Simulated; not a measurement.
**Be2B: stress in a strained cell**

Be2B is deformed so: equal xx and yy strain of -2 %. What stress and forces result, by LAPW, PAW and all-electron datasets made for the crystal?

Computed with an electronic-structure code (DFT PBEsol, scalar-relativistic, unless a step's input says otherwise).

## (1) The structure to begin with

Symmetry: Fm-3m, No. 225, cubic system. Conventional cell: a = 4.670 Å, b = 4.670 Å, c = 4.670 Å, α = 90.00°, β = 90.00°, γ = 90.00°. Around Be (site symmetry -43m) lie 4 B at 2.02 Å. B (site symmetry m-3m) has 8 Be at 2.02 Å as nearest neighbours.

Structure file:

```
CELL_PARAMETERS angstrom
0.00000 2.33500 2.33500
2.33500 0.00000 2.33500
2.33500 2.33500 0.00000
ATOMIC_POSITIONS crystal
Be 0.25000 0.25000 0.25000
Be 0.75000 0.75000 0.75000
B 0.00000 0.00000 0.00000
```

Atoms are numbered in the order of the input: Be1, Be2, B3.

## (2) After the deformation

Space group Fm-3m before, I4/mmm after.

## (3) Full-potential LAPW

input.yaml reads:

```yaml
crystal:
  lattice:
    - [0.0, 2.2883, 2.335]
    - [2.2883, 0.0, 2.335]
    - [2.2883, 2.2883, 0.0]
  atoms:
    - { symbol: Be, position: [0.25, 0.25, 0.25] }
    - { symbol: Be, position: [0.75, 0.75, 0.75] }
    - { symbol: B, position: [0.0, 0.0, 0.0] }
kpoints:
  mp_grid: { grid: [12, 12, 12] }
  band_path:
    path:
      - [0.0, 0.0, 0.0]
      - [0.0, 0.5, 0.5]
      - [0.25, 0.75, 0.5]
      - [0.0, 0.5, 0.0]
      - [0.0, 0.0, 0.0]
      - [0.5, 0.5, 0.0]
      - [0.37005, 0.62995, 0.0]
      - [-0.37005, 0.37005, 0.0]
      - [0.0, 0.0, 0.0]
    npoints: 5
scf:
  occupations: { method: fermi_dirac, width: 0.03 }
hamiltonian:
  xc: pbesol
  pseudopotentials: { kind: all_electron, lapw: { basis_error: 0.001 } }
output:
  forces: true
  stress: true
  eigenvalues: true
```

The run is started by

```bash
> dft run input.yaml --threads 1 --pin off --max-ram 4096MiB --backend cpu --events-out ev --progress --plain --runs-dir out
```

The log of the run, shortened:

```text
LAPW: plane waves up to 7.806 Å⁻¹, error target 1.0e-3 eV per atom; small_component_spin mean_spin; Be in spheres of 0.942 Å, 4 of its electrons in bands, Dirac shells []; B in spheres of 1.053 Å, 5 of its electrons in bands, Dirac shells []
[...]
Pseudopotentials: kind: all_electron
Pseudopotential: Be, LAPW, valence charge 4, Koelling and Harmon's equation, gaussian nucleus
Pseudopotential: B, LAPW, valence charge 5, Koelling and Harmon's equation, gaussian nucleus
Functional definition: PBEsol
[...]
Crystal: 3 atoms, lattice volume = 24.454 Å³
Basis set: ecut = 232.13072265017823 eV, 181 PW (Γ), exchange–correlation at level 2
Bands: 11, of which v1, the nominal top of the filled ones, is band 7 counted from 1 (6 counted from 0)
Symmetry: 16 space group operations
Space group: I4/mmm (ITA 139), of the structure as read, at distance tolerance 2.9e-5 Å
k-points: 163 of 1728
[...]
SCF iter   1: F=—  HF=-1472.151418 eV  |F-HF|=—  |Δ(HF+E_count)|=         —  Δρ=4.91e-2  dr2=8.59e-1  ethr=6.62e-3  ⟨swp⟩=2.0  Hψ=14056  notcnv=0
[...]
the basis was enlarged: its passes take 71.5 KiB over the memory plan, 1 of 1 planned eigensolver slots
[...]
SCF iter   6: F=-1471.786039 eV  HF=-1471.786039 eV  |F-HF|=5.66e-10  |Δ(HF+E_count)|=   7.74e-8  Δρ=2.92e-6  dr2=1.43e-9  ethr=4.03e-9  ⟨swp⟩=2.8  Hψ=4729  notcnv=0
[...]
NSCF: frozen V_eff on 41 k-points
SCF converged after 6 iterations
Free energy (F): -1471.786039 eV
[...]
E sigma→0 (E₀):  -1471.784909 eV
Entropy (-TS):   -0.002259 eV (-0.753 meV/atom)
Fermi energy:    7.029000 eV
[...]
--- Forces (eV/Å), atoms counted from 1 ---
  atom   1  Be    -0.00000000    -0.00000000     0.00000000
  atom   2  Be     0.00000000    -0.00000000    -0.00000000
  atom   3  B     -0.00000000     0.00000000     0.00000000
[...]
--- Stress (GPa, compression-positive) ---
       -3.651494      -0.000000       0.000000
       -0.000000      -3.651494       0.000000
        0.000000       0.000000      -7.851192
  P = ⅓ Tr σ = -5.0514 GPa (-50.514 kbar)
--- Band table (eV; the first three rows and the last of 163) ---
  k-point 0: bands = ["-163.8476", "-90.9085", "-90.8908", "-4.1761", "9.6637", "9.8423", "9.8423", "11.3778", "11.3778", "11.6194", "17.5582"]
[...]
```

It took 9.5 s on 1 thread of Arm Neoverse V2, shared host; peak memory 0.32 GiB.

This run gives: pressure -5.05 GPa; no gap.

## (4) PAW with frozen cores

input.yaml reads:

```yaml
crystal:
  lattice:
    - [0.0, 2.2883, 2.335]
    - [2.2883, 0.0, 2.335]
    - [2.2883, 2.2883, 0.0]
  atoms:
    - { symbol: Be, position: [0.25, 0.25, 0.25] }
    - { symbol: Be, position: [0.75, 0.75, 0.75] }
    - { symbol: B, position: [0.0, 0.0, 0.0] }
kpoints:
  mp_grid: { grid: [12, 12, 12] }
scf:
  occupations: { method: fermi_dirac, width: 0.03 }
hamiltonian:
  xc: pbesol
  pseudopotentials: { kind: paw }
output:
  forces: true
  stress: true
  eigenvalues: true
  efg: { contact_densities: true }
```

The run is started by

```bash
> dft run input.yaml --threads 1 --pin off --max-ram 4096MiB --backend cpu --events-out ev --progress --plain --runs-dir out
```

The log of the run, shortened:

```text
[...]
Pseudopotentials: kind: paw
Pseudopotential: Be, paw, valence charge 2, recommended cutoff 420 eV (normal)
Pseudopotential: B, paw, valence charge 3, recommended cutoff 420 eV (normal)
[... 1 set-up line as earlier in the session ...]
[...]
Crystal: 3 atoms, lattice volume = 24.454 Å³
Basis set: ecut = 420 eV, 491 PW (Γ), exchange–correlation on 48×48×48 points (8 copies of the dense FFT grid, shifted against one another)
Bands: 8, of which v1, the nominal top of the filled ones, is band 4 counted from 1 (3 counted from 0)
[... 2 set-up lines as earlier in the session ...]
k-points: 163 of 1728
[...]
SCF iter   1: F=—  HF=-333.199806 eV  |F-HF|=—  |Δ(HF+E_count)|=         —  Δρ=4.12e-3  dr2=5.98e-3  ethr=1.77e-3  ⟨swp⟩=5.8  Hψ=10089  notcnv=0
[...]
  atom   3  B     -0.00000000     0.00000000     0.00000000
[...]
--- Stress (GPa, compression-positive) ---
       -3.560354      -0.000000       0.000000
       -0.000000      -3.560354      -0.000000
        0.000000       0.000000      -7.759376
  P = ⅓ Tr σ = -4.9600 GPa (-49.600 kbar)
--- PAW observables at the nuclei: V_zz in 10²¹ V/m², potentials from the cell's mean, atoms counted from 1 ---
  atom   1  Be V_zz =    +0.001147   η = 0.0000   by run symmetry: allowed
            electrostatic potential = -242.291837 V   contact ρ = 235.882015 e/Å³
  atom   2  Be V_zz =    +0.001147   η = 0.0000   by run symmetry: allowed
            electrostatic potential = -242.291837 V   contact ρ = 235.882015 e/Å³
  atom   3  B  V_zz =    -0.058250   η = 0.0000   by run symmetry: allowed
            electrostatic potential = -323.917740 V   contact ρ = 482.025272 e/Å³
--- Band table (eV; the first three rows and the last of 163) ---
  k-point 0: bands = ["-4.5889", "9.2521", "9.4311", "9.4311", "10.9655", "10.9655", "11.2069", "17.1392"]
[...]
```

It took 2.2 s on 1 thread of Arm Neoverse V2, shared host; peak memory 0.32 GiB.

This run gives: pressure -4.96 GPa; no gap; Vzz Be1 0 (by symmetry or below 0.004), B3 -0.06 (η = 0.00) (10²¹ V/m²).

## (5) All-electron PAW on datasets made for the crystal

input.yaml: that of step 4 with these lines changed.

```diff
@@ -15,3 +15,3 @@
   xc: pbesol
-  pseudopotentials: { kind: paw }
+  pseudopotentials: { kind: all_electron, datasets: crystal }
 output:
```

The run is started by

```bash
> dft run input.yaml --threads 1 --pin off --max-ram 4096MiB --backend cpu --events-out ev --progress --plain --runs-dir out
```

The log of the run, shortened:

```text
[...]
[... 1 set-up line as earlier in the session ...]
Pseudopotential: Be, paw, valence charge 4, recommended cutoff 260 eV (normal), Koelling and Harmon's equation, gaussian nucleus
Pseudopotential: B, paw, valence charge 3, recommended cutoff 260 eV (normal), Koelling and Harmon's equation, gaussian nucleus
[... 1 set-up line as earlier in the session ...]
[...]
Crystal: 3 atoms, lattice volume = 24.454 Å³
Basis set: ecut = 260 eV, 259 PW (Γ), exchange–correlation on 36×36×36 points (8 copies of the dense FFT grid, shifted against one another)
Bands: 8, of which v1, the nominal top of the filled ones, is band 4 counted from 1 (3 counted from 0)
[... 2 set-up lines as earlier in the session ...]
k-points: 163 of 1728
[...]
  atom   3  B     -0.00000000     0.00000000     0.00000000
[...]
--- Stress (GPa, compression-positive) ---
       -3.658267      -0.000000       0.000000
       -0.000000      -3.658267       0.000000
        0.000000       0.000000      -7.857303
  P = ⅓ Tr σ = -5.0579 GPa (-50.579 kbar)
  It holds what live shells' own plane waves past their cutoff add
--- PAW observables at the nuclei: V_zz in 10²¹ V/m², potentials from the cell's mean, atoms counted from 1 ---
  atom   1  Be V_zz =    +0.001607   η = 0.0000   by run symmetry: allowed
            electrostatic potential = -241.561304 V   contact ρ = 235.910905 e/Å³
  atom   2  Be V_zz =    +0.001607   η = 0.0000   by run symmetry: allowed
            electrostatic potential = -241.561304 V   contact ρ = 235.910905 e/Å³
  atom   3  B  V_zz =    -0.059663   η = 0.0000   by run symmetry: allowed
            electrostatic potential = -323.175188 V   contact ρ = 482.050987 e/Å³
--- Band table (eV; the first three rows and the last of 163) ---
  k-point 0: bands = ["-4.1761", "9.6635", "9.8422", "9.8422", "11.3776", "11.3776"]
[...]
```

Wall time 8.1 s (1 thread of Arm Neoverse V2, shared host); peak memory 0.4 GiB.

Result: pressure -5.06 GPa; no gap; Vzz Be1 0 (by symmetry or below 0.004), B3 -0.06 (η = 0.00) (10²¹ V/m²).

## (6) Side by side

Stress (GPa, compression positive):

```
          method     xx     yy     zz    yz    xz    xy
            LAPW  -3.65  -3.65  -7.85  0.00  0.00  0.00
             PAW  -3.56  -3.56  -7.76  0.00  0.00  0.00
crystal datasets  -3.66  -3.66  -7.86  0.00  0.00  0.00
```

| method | pressure (GPa) | Vzz B3 (10²¹ V/m²) | SCF cycles, all passes |
| --- | --- | --- | --- |
| LAPW | -5.05 | – | 6 |
| PAW | -4.96 | -0.06 | 6 |
| crystal datasets | -5.06 | -0.06 | 8 |

## (7) Summary of results

```
                                 quantity                                              value
                                 pressure  LAPW -5.05, PAW -4.96, crystal datasets -5.06 GPa
largest shear or deviatoric stress (LAPW)                                           2.80 GPa
```

What this shows: The largest part of the stress beyond the pressure is 2.80 GPa in size, in the zz component; the atoms are carried along and not relaxed. No run of the undeformed cell stands beside it, so the pressure holds what the given cell had before the change. PAW: stress within 0.09 GPa of LAPW. Crystal datasets: stress within 0.01 GPa of LAPW.
